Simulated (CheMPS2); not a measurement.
# DMRG/ANO-RCC-MB run of AsH2 (SMILES [AsH2]), part 2 of 2

CheMPS2 1.8.12. The steps go on from the part before.

## (3) The singlet cation: the energy at DMRG/ANO-RCC-MB

prepare.py

```python
import numpy as np
from pyscf import ao2mo, cc, dft, gto, lo, mcscf, mp, scf
from pyscf.tools import fcidump

mol = gto.M(atom="""
As    -1.07069992     0.63150868    -0.53430116
H      1.27240929     1.43509581     0.85818132
H     -0.20170937    -2.06662339    -0.32388016
""", basis="ano-rcc-mb", unit="bohr", charge=1, verbose=4)
print("basis functions               : %d" % (mol.nao))
mf = scf.RHF(mol)
mf.conv_tol = 1e-10
mf.max_cycle = 200
mf.kernel()
if not mf.converged:
    mf = mf.newton().run(mf.mo_coeff, mf.mo_occ)
print("E(HF)                         : %.10f" % (mf.e_tot))
ref = mf
pt = mp.MP2(ref, frozen=9).run()
mycc = cc.CCSD(ref, frozen=9)
mycc.max_cycle = 150
mycc.kernel()
print(f"MP2 total energy              : {pt.e_tot:.10f}")
if mycc.converged:
    print("CCSD total energy             : %.10f" % (mycc.e_tot))
    print("E(CCSD(T))                    : %.10f" % (mycc.e_tot + mycc.ccsd_t()))
    print(f"T1 diagnostic                 : {mycc.get_t1_diagnostic():.4f}")
ks = dft.RKS(mol, xc="bhandhlyp").set(conv_tol=1e-9, verbose=3).run()
if ks.converged:
    print(f"E(BHLYP)                      : {ks.e_tot:.8f}")
ks = dft.RKS(mol, xc="m06l").set(conv_tol=1e-9, verbose=3).run()
if ks.converged:
    print(f"E(M06-L)                      : {ks.e_tot:.8f}")
ks = dft.RKS(mol, xc="wb97x").set(conv_tol=1e-9, verbose=3).run()
if ks.converged:
    print("E(wB97X)                      : %.8f" % (ks.e_tot))
ks = dft.RKS(mol, xc="lda,vwn5").set(conv_tol=1e-9, verbose=3).run()
if ks.converged:
    print("E(SVWN5)                      : %.8f" % (ks.e_tot))
mo = mf.mo_coeff.copy()
for a, b in ((9, 17), (17, 20)):
    if b - a > 1:
        mo[:, a:b] = lo.Boys(mol, mo[:, a:b]).kernel()
mf.mo_coeff = mo
cas = mcscf.CASCI(mf, 11, 16)
h1, ecore = cas.get_h1eff()
fcidump.from_integrals("FCIDUMP", h1, cas.get_h2eff(), 11, 16, nuc=ecore, ms=0)
ci = mcscf.CASCI(mf, 11, (8, 8))
ci.fix_spin_(ss=0)
ci.fcisolver.conv_tol = 1e-10
ci.fcisolver.max_cycle = 200
ci.kernel()
print("FCI energy                    : %.10f" % (ci.e_tot))
```

chemps2.input

```
FCIDUMP = FCIDUMP
GROUP = 0
MULTIPLICITY = 1
NELECTRONS = 16
IRREP = 0
EXCITATION = 0
SWEEP_STATES = 25, 50, 100, 100
SWEEP_ENERGY_CONV = 1e-04, 1e-04, 1e-04, 1e-06
SWEEP_MAX_SWEEPS = 2, 2, 4, 6
SWEEP_NOISE_PREFAC = 0.05, 0.05, 0.005, 0.0
SWEEP_DVDSON_RTOL = 3e-05, 3e-05, 3e-05, 3e-06
NOCC = 0
NACT = 11
NVIR = 0
MOLCAS_FIEDLER = TRUE
PRINT_CORR = FALSE
TMP_FOLDER = .
```

Started as:

```sh
python prepare.py && chemps2 --file=chemps2.input
```

The program printed:

```text
$ python prepare.py

[INPUT] verbose = 4
[INPUT] num. atoms = 3
[INPUT] num. electrons = 34
[INPUT] charge = 1
[INPUT] spin (= nelec alpha-beta = 2S) = 0
[INPUT] symmetry False subgroup None
[INPUT] Mole.unit = bohr
[INPUT] Symbol           X                Y                Z      unit          X                Y                Z       unit  Magmom
[INPUT]  1 As    -0.566589997398   0.334180001954  -0.282739997640 AA   -1.070699920000   0.631508680000  -0.534301160000 Bohr   0.0
[INPUT]  2 H      0.673329999231   0.759419998139   0.454129997381 AA    1.272409290000   1.435095810000   0.858181320000 Bohr   0.0
[INPUT]  3 H     -0.106740001833  -1.093610001542  -0.171389999741 AA   -0.201709370000  -2.066623390000  -0.323880160000 Bohr   0.0

nuclear repulsion = 23.4741655392304
number of shells = 5
number of NR pGTOs = 142
number of NR cGTOs = 20
basis = ano-rcc-mb
ecp = {}
CPU time:         0.32
basis functions               : 20

******** <class 'pyscf.scf.hf.RHF'> ********
method = RHF
initial guess = minao
damping factor = 0
level_shift factor = 0
DIIS = <class 'pyscf.scf.diis.CDIIS'>
diis_start_cycle = 1
diis_space = 8
diis_damp = 0
SCF conv_tol = 1e-10
SCF conv_tol_grad = None
SCF max_cycles = 200
direct_scf = True
direct_scf_tol = 1e-13
chkfile to save SCF result = tmpiutp7mrx
max_memory 1800 MB (current use 123 MB)
Set gradient conv threshold to 1e-05
Initial guess from minao.
init E= -2219.29273212792
  HOMO = -0.321465937159689  LUMO = -0.171054067632386  gap/eV = 4.09292
cycle= 1 E= -2219.11123870248  delta_E= 0.181  |g|= 0.0633  |ddm|= 1.99
  HOMO = -0.743682768356307  LUMO = -0.373932647747616  gap/eV = 10.06141
cycle= 2 E= -2219.11306488102  delta_E= -0.00183  |g|= 0.0109  |ddm|= 0.105
  HOMO = -0.738796363299976  LUMO = -0.368235066566985  gap/eV = 10.08349
cycle= 3 E= -2219.11312943555  delta_E= -6.46e-05  |g|= 0.00107  |ddm|= 0.023
  HOMO = -0.739015158365666  LUMO = -0.368455221404162  gap/eV = 10.08345
cycle= 4 E= -2219.11313030413  delta_E= -8.69e-07  |g|= 0.000192  |ddm|= 0.00294
  HOMO = -0.739024461974865  LUMO = -0.368457339754039  gap/eV = 10.08365
cycle= 5 E= -2219.11313033806  delta_E= -3.39e-08  |g|= 1.98e-05  |ddm|= 0.00079
  HOMO = -0.739025784600483  LUMO = -0.368458076051382  gap/eV = 10.08366
cycle= 6 E= -2219.11313033839  delta_E= -3.33e-10  |g|= 1.18e-06  |ddm|= 8.68e-05
  HOMO = -0.739026034065624  LUMO = -0.368458295252772  gap/eV = 10.08366
cycle= 7 E= -2219.11313033839  delta_E= -4.55e-13  |g|= 4.83e-08  |ddm|= 3.5e-06
  HOMO = -0.739026033309236  LUMO = -0.368458295045097  gap/eV = 10.08366
Extra cycle  E= -2219.11313033839  delta_E= 4.55e-13  |g|= 9.78e-09  |ddm|= 3.35e-08
converged SCF energy = -2219.11313033839
E(HF)                         : -2219.1131303384

******** <class 'pyscf.mp.mp2.RMP2'> ********
nocc = 8, nmo = 11
frozen orbitals 9
max_memory 1800 MB (current use 131 MB)
E(RMP2) = -2219.14228527364  E_corr = -0.0291549352426545
E(SCS-RMP2) = -2219.14799154286  E_corr = -0.0348612044723443
E_corr(same-spin) = -0.000143905175585946
E_corr(oppo-spin) = -0.0290110300670686

******** <class 'pyscf.cc.ccsd.CCSD'> ********
CC2 = 0
CCSD nocc = 8, nmo = 11
frozen orbitals 9
max_cycle = 150
direct = 0
conv_tol = 1e-07
conv_tol_normt = 1e-05
diis_space = 6
diis_start_cycle = 0
diis_start_energy_diff = 1e+09
max_memory 1800 MB (current use 131 MB)
Init t2, MP2 energy = -2219.14228527363  E_corr(MP2) -0.0291549352398386
Init E_corr(CCSD) = -0.0291549352398386
cycle = 1  E_corr(CCSD) = -0.0390478617106349  dE = -0.00989292647  norm(t1,t2) = 0.0454871
cycle = 2  E_corr(CCSD) = -0.0428138909766147  dE = -0.00376602927  norm(t1,t2) = 0.0200985
cycle = 3  E_corr(CCSD) = -0.0456203335869059  dE = -0.00280644261  norm(t1,t2) = 0.0102086
cycle = 4  E_corr(CCSD) = -0.0455441663423217  dE = 7.61672446e-05  norm(t1,t2) = 0.00290201
cycle = 5  E_corr(CCSD) = -0.0455347912125572  dE = 9.37512976e-06  norm(t1,t2) = 0.000638262
cycle = 6  E_corr(CCSD) = -0.0455260922723338  dE = 8.69894022e-06  norm(t1,t2) = 0.000126493
cycle = 7  E_corr(CCSD) = -0.0455284124193999  dE = -2.32014707e-06  norm(t1,t2) = 2.53138e-05
cycle = 8  E_corr(CCSD) = -0.0455284891762408  dE = -7.67568409e-08  norm(t1,t2) = 5.55102e-06
CCSD converged
E(CCSD) = -2219.158658827569  E_corr = -0.04552848917624076
MP2 total energy              : -2219.1422852736
CCSD total energy             : -2219.1586588276
CCSD(T) correction = -0.00012661245053515
E(CCSD(T))                    : -2219.1587854400
T1 diagnostic                 : 0.0045
radial grids:
    Treutler-Ahlrichs [JCP 102, 346 (1995); DOI:10.1063/1.469408] (M4) radial grids

becke partition: Becke, JCP 88, 2547 (1988); DOI:10.1063/1.454033
pruning grids: <function nwchem_prune at 0x7aab6a78fb00>
grids dens level: 3
symmetrized grids: False
atomic radii adjust function: <function treutler_atomic_radii_adjust at 0x7aab6a7c00e0>
tot grids = 40040
converged SCF energy = -2220.83534821511
E(BHLYP)                      : -2220.83534822
radial grids:
    Treutler-Ahlrichs [JCP 102, 346 (1995); DOI:10.1063/1.469408] (M4) radial grids

becke partition: Becke, JCP 88, 2547 (1988); DOI:10.1063/1.454033
pruning grids: <function nwchem_prune at 0x7aab6a78fb00>
grids dens level: 3
symmetrized grids: False
atomic radii adjust function: <function treutler_atomic_radii_adjust at 0x7aab6a7c00e0>
tot grids = 40040
converged SCF energy = -2220.78990861336
E(M06-L)                      : -2220.78990861
radial grids:
    Treutler-Ahlrichs [JCP 102, 346 (1995); DOI:10.1063/1.469408] (M4) radial grids

becke partition: Becke, JCP 88, 2547 (1988); DOI:10.1063/1.454033
pruning grids: <function nwchem_prune at 0x7aab6a78fb00>
grids dens level: 3
symmetrized grids: False
atomic radii adjust function: <function treutler_atomic_radii_adjust at 0x7aab6a7c00e0>
tot grids = 40040
converged SCF energy = -2220.9285359595
E(wB97X)                      : -2220.92853596
radial grids:
    Treutler-Ahlrichs [JCP 102, 346 (1995); DOI:10.1063/1.469408] (M4) radial grids

becke partition: Becke, JCP 88, 2547 (1988); DOI:10.1063/1.454033
pruning grids: <function nwchem_prune at 0x7aab6a78fb00>
grids dens level: 3
symmetrized grids: False
atomic radii adjust function: <function treutler_atomic_radii_adjust at 0x7aab6a7c00e0>
tot grids = 40040
converged SCF energy = -2217.39982855408
E(SVWN5)                      : -2217.39982855

******** <class 'pyscf.lo.boys.Boys'> ********
conv_tol = 1e-06
conv_tol_grad = None
max_cycle = 100
max_stepsize = 0.05
max_iters = 20
kf_interval = 5
kf_trust_region = 5
ah_start_tol = 1000000000.0
ah_start_cycle = 1
ah_level_shift = 0
ah_conv_tol = 1e-12
ah_lindep = 1e-14
ah_max_cycle = 40
ah_trust_region = 3
init_guess = atomic
algorithm = ciah
Set conv_tol_grad to 0.000316228
Init f(x)= 23.447819856121  |g|= 8.84236
macro= 1  f(x)= 17.491125240894  delta_f= -5.95669  |g|= 3.57573  4 KF 19 Hx
macro= 2  f(x)= 17.135137426206  delta_f= -0.355988  |g|= 0.121986  4 KF 17 Hx
macro= 3  f(x)= 17.13454362561  delta_f= -0.000593801  |g|= 0.0370514  4 KF 25 Hx
macro= 4  f(x)= 17.134464624539  delta_f= -7.90011e-05  |g|= 0.00695352  3 KF 20 Hx
macro= 5  f(x)= 17.13446262805  delta_f= -1.99649e-06  |g|= 0.00251503  4 KF 20 Hx
macro= 6  f(x)= 17.134461326478  delta_f= -1.30157e-06  |g|= 0.0012781  3 KF 15 Hx
macro= 7  f(x)= 17.134461169232  delta_f= -1.57246e-07  |g|= 0.00122551  1 KF 4 Hx
macro= 8  f(x)= 17.134460701674  delta_f= -4.67559e-07  |g|= 0.000167639  1 KF 3 Hx
macro X = 8  f(x)= 17.134460701674  |g|= 0.000167639  16 intor 24 KF 123 Hx

******** <class 'pyscf.lo.boys.Boys'> ********
conv_tol = 1e-06
conv_tol_grad = None
max_cycle = 100
max_stepsize = 0.05
max_iters = 20
kf_interval = 5
kf_trust_region = 5
ah_start_tol = 1000000000.0
ah_start_cycle = 1
ah_level_shift = 0
ah_conv_tol = 1e-12
ah_lindep = 1e-14
ah_max_cycle = 40
ah_trust_region = 3
init_guess = atomic
algorithm = ciah
Set conv_tol_grad to 0.000316228
Init f(x)= 22.734139581635  |g|= 1.06795
macro= 1  f(x)= 22.63338371823  delta_f= -0.100756  |g|= 1.06795  1 KF 3 Hx
macro= 2  f(x)= 22.628736740787  delta_f= -0.00464698  |g|= 0.240203  1 KF 3 Hx
macro= 3  f(x)= 22.628736396661  delta_f= -3.44126e-07  |g|= 0.00224827  1 KF 2 Hx
macro= 4  f(x)= 22.628736396661  delta_f= 0  |g|= 5.84813e-05  1 KF 1 Hx
macro X = 4  f(x)= 22.628736396661  |g|= 5.84813e-05  8 intor 4 KF 9 Hx

******** <class 'pyscf.mcscf.casci.CASCI'> ********
CAS (8e+8e, 11o), ncore = 9, nvir = 0
natorb = False
canonicalization = True
sorting_mo_energy = False
max_memory 1800 MB (current use 191 MB)
******** <class 'pyscf.fci.addons.SpinPenaltyFCISolver'> ********
max. cycles = 200
conv_tol = 1e-10
davidson only = True
linear dependence = 1e-12
level shift = 0.001
max iter space = 12
max_memory 1800 MB
nroots = 1
pspace_size = 400
spin = None
Density matrix diagonal elements [1.99976008 1.99990515 1.99975975 1.99969294 1.99969549 1.97045068
 1.97042211 1.95662991 0.03419004 0.03476351 0.03473034]
CASCI converged
CASCI E = -2219.15887099978  E(CI) = -124.163309808526  S^2 = 0.0000000
FCI energy                    : -2219.1588709998

$ chemps2 --file=chemps2.input

Running chemps2 version 1.8.12 () with the following options:

   FCIDUMP            = FCIDUMP
   GROUP              = c1
   MULTIPLICITY       = 1
   NELECTRONS         = 16
   IRREP              = A
   EXCITATION         = 0
   SWEEP_STATES       = [ 25 ; 50 ; 100 ; 100 ]
   SWEEP_ENERGY_CONV  = [ 0.0001 ; 0.0001 ; 0.0001 ; 1e-06 ]
   SWEEP_MAX_SWEEPS   = [ 2 ; 2 ; 4 ; 6 ]
   SWEEP_NOISE_PREFAC = [ 0.05 ; 0.05 ; 0.005 ; 0 ]
   SWEEP_DVDSON_RTOL  = [ 3e-05 ; 3e-05 ; 3e-05 ; 3e-06 ]
   NOCC               = [ 0 ]
   NACT               = [ 11 ]
   NVIR               = [ 0 ]
   MOLCAS_2RDM        =
   MOLCAS_3RDM        =
   MOLCAS_F4RDM       =
   MOLCAS_FOCK        =
   MOLCAS_FIEDLER     = TRUE
   MOLCAS_MPS         = FALSE
   MOLCAS_STATE_AVG   = FALSE
   PRINT_CORR         = FALSE
   TMP_FOLDER         = .

CheMPS2::Hamiltonian : Reading FCIDUMP file FCIDUMP
CheMPS2::Hamiltonian : Finished reading FCIDUMP file FCIDUMP
   EdmistonRuedenberg::FiedlerGlobal : Cost function at start = 29.1189452400773
   EdmistonRuedenberg::FiedlerGlobal : Cost function at end   = 21.7315895930244
   EdmistonRuedenberg::FiedlerGlobal : Reordering = [ 1, 0, 2, 4, 3, 7, 8, 10, 9, 5, 6 ].

   CheMPS2: a spin-adapted implementation of DMRG for ab initio quantum chemistry

   Stats: nIt(DAVIDSON) = 18
Energy at sites (9, 10) is -2216.13646899991
   Stats: nIt(DAVIDSON) = 25
Energy at sites (8, 9) is -2218.15425619782
   Stats: nIt(DAVIDSON) = 31
Energy at sites (7, 8) is -2218.9342020211
   Stats: nIt(DAVIDSON) = 11
Energy at sites (6, 7) is -2219.14939471943
   Stats: nIt(DAVIDSON) = 8
Energy at sites (5, 6) is -2219.15734344987
   Stats: nIt(DAVIDSON) = 6
Energy at sites (4, 5) is -2219.15779992855
   Stats: nIt(DAVIDSON) = 4
Energy at sites (3, 4) is -2219.15791534098
   Stats: nIt(DAVIDSON) = 4
Energy at sites (2, 3) is -2219.15792046311
   Stats: nIt(DAVIDSON) = 1
Energy at sites (1, 2) is -2219.1579204631
******************************************************************
***  Information on left sweep 0 of instruction 0:
***     Elapsed wall time        = 0.341581 seconds
***     Minimum energy           = -2219.15792046311
***     Maximum discarded weight = 0
******************************************************************
   Stats: nIt(DAVIDSON) = 1
Energy at sites (0, 1) is -2219.1579204631
   Stats: nIt(DAVIDSON) = 1
Energy at sites (1, 2) is -2219.1579204631
   Stats: nIt(DAVIDSON) = 1
Energy at sites (2, 3) is -2219.1579204631
   Stats: nIt(DAVIDSON) = 3
Energy at sites (3, 4) is -2219.15793557195
   Stats: nIt(DAVIDSON) = 6
Energy at sites (4, 5) is -2219.1582953949
   Stats: nIt(DAVIDSON) = 7
Energy at sites (5, 6) is -2219.15865123483
   Stats: nIt(DAVIDSON) = 8
Energy at sites (6, 7) is -2219.15880564219
   Stats: nIt(DAVIDSON) = 8
Energy at sites (7, 8) is -2219.15885752757
   Stats: nIt(DAVIDSON) = 3
Energy at sites (8, 9) is -2219.1588548832
******************************************************************
***  Information on right sweep 0 of instruction 0:
***     Elapsed wall time        = 0.159828 seconds
***     Minimum energy           = -2219.15885752757
***     Maximum discarded weight = 8.6237531755881e-07
***     Energy difference with respect to previous leftright sweep = 2219.1588548832
******************************************************************
[... 9 site updates ...]
******************************************************************
***  Information on left sweep 1 of instruction 0:
***     Elapsed wall time        = 0.068381 seconds
***     Minimum energy           = -2219.15886157947
***     Maximum discarded weight = 8.61650422836964e-07
******************************************************************
[... 9 site updates ...]
******************************************************************
***  Information on right sweep 1 of instruction 0:
***     Elapsed wall time        = 0.066558 seconds
***     Minimum energy           = -2219.15886434815
***     Maximum discarded weight = 8.64310393490206e-07
***     Energy difference with respect to previous leftright sweep = 6.8153071879351e-06
******************************************************************
***  Information on completed instruction 0:
***     The reduced virtual dimension DSU(2)               = 25
***     The total number of reduced MPS variables          = 1693
***     Minimum energy encountered during all instructions = -2219.15886434815
***     Minimum energy encountered during the last sweep   = -2219.15886434815
***     Maximum discarded weight during the last sweep     = 8.64310393490206e-07
******************************************************************
[... 9 site updates ...]
******************************************************************
***  Information on left sweep 0 of instruction 1:
***     Elapsed wall time        = 0.089814 seconds
***     Minimum energy           = -2219.15887027057
***     Maximum discarded weight = 2.39432811720291e-08
******************************************************************
[... 9 site updates ...]
******************************************************************
***  Information on right sweep 0 of instruction 1:
***     Elapsed wall time        = 0.082763 seconds
***     Minimum energy           = -2219.15887073102
***     Maximum discarded weight = 3.38667041891835e-08
***     Energy difference with respect to previous leftright sweep = 8.97176869329996e-06
******************************************************************
***  Information on completed instruction 1:
***     The reduced virtual dimension DSU(2)               = 50
***     The total number of reduced MPS variables          = 4963
***     Minimum energy encountered during all instructions = -2219.15887073102
***     Minimum energy encountered during the last sweep   = -2219.15887073102
***     Maximum discarded weight during the last sweep     = 3.38667041891835e-08
******************************************************************
[... 9 site updates ...]
******************************************************************
***  Information on left sweep 0 of instruction 2:
***     Elapsed wall time        = 0.111166 seconds
***     Minimum energy           = -2219.15887099917
***     Maximum discarded weight = 2.44086662416691e-11
******************************************************************
[... 9 site updates ...]
******************************************************************
***  Information on right sweep 0 of instruction 2:
***     Elapsed wall time        = 0.092435 seconds
***     Minimum energy           = -2219.15887099976
***     Maximum discarded weight = 3.44382333064064e-11
***     Energy difference with respect to previous leftright sweep = 3.29162958223606e-07
******************************************************************
***  Information on completed instruction 2:
***     The reduced virtual dimension DSU(2)               = 100
***     The total number of reduced MPS variables          = 13385
***     Minimum energy encountered during all instructions = -2219.15887099976
***     Minimum energy encountered during the last sweep   = -2219.15887099976
***     Maximum discarded weight during the last sweep     = 3.44382333064064e-11
******************************************************************
[... 9 site updates ...]
******************************************************************
***  Information on left sweep 0 of instruction 3:
***     Elapsed wall time        = 0.116873 seconds
***     Minimum energy           = -2219.1588709998
***     Maximum discarded weight = 3.52114870444034e-11
******************************************************************
[... 9 site updates ...]
******************************************************************
***  Information on right sweep 0 of instruction 3:
***     Elapsed wall time        = 0.109783 seconds
***     Minimum energy           = -2219.1588709998
***     Maximum discarded weight = 3.51983451809216e-11
***     Energy difference with respect to previous leftright sweep = 4.22915036324412e-11
******************************************************************
***  Information on completed instruction 3:
***     The reduced virtual dimension DSU(2)               = 100
***     The total number of reduced MPS variables          = 13293
***     Minimum energy encountered during all instructions = -2219.1588709998
***     Minimum energy encountered during the last sweep   = -2219.1588709998
***     Maximum discarded weight during the last sweep     = 3.51983451809216e-11
******************************************************************
```

Wall time 10 s (1 thread of AMD EPYC 9R45 (Zen 5), shared host); peak memory 0.18 GiB.

## (4) Results

This closing draws on all 2 parts.

At DMRG/ANO-RCC-MB, 9 core orbitals frozen:

```
                                          quantity           value
              run 1, DMRG/ANO-RCC-MB: total energy  -2219.52584 Eh
                      singlet cation: total energy  -2219.15887 Eh
    singlet cation: T1 diagnostic of the CCSD step           0.004
vertical ionisation energy (to the singlet cation)        9.986 eV
```

**Reading.** The vertical ionisation energy comes to 9.99 eV (230 kcal/mol). Only the singlet of the ionised species was computed; a triplet could lie lower. In a minimal basis such a difference can be off by several eV, whatever the method. The basis (run 1, DMRG/ANO-RCC-MB) was made for a relativistic Hamiltonian, but the run is non-relativistic. The basis (singlet cation) was made for a relativistic Hamiltonian, but the run is non-relativistic.
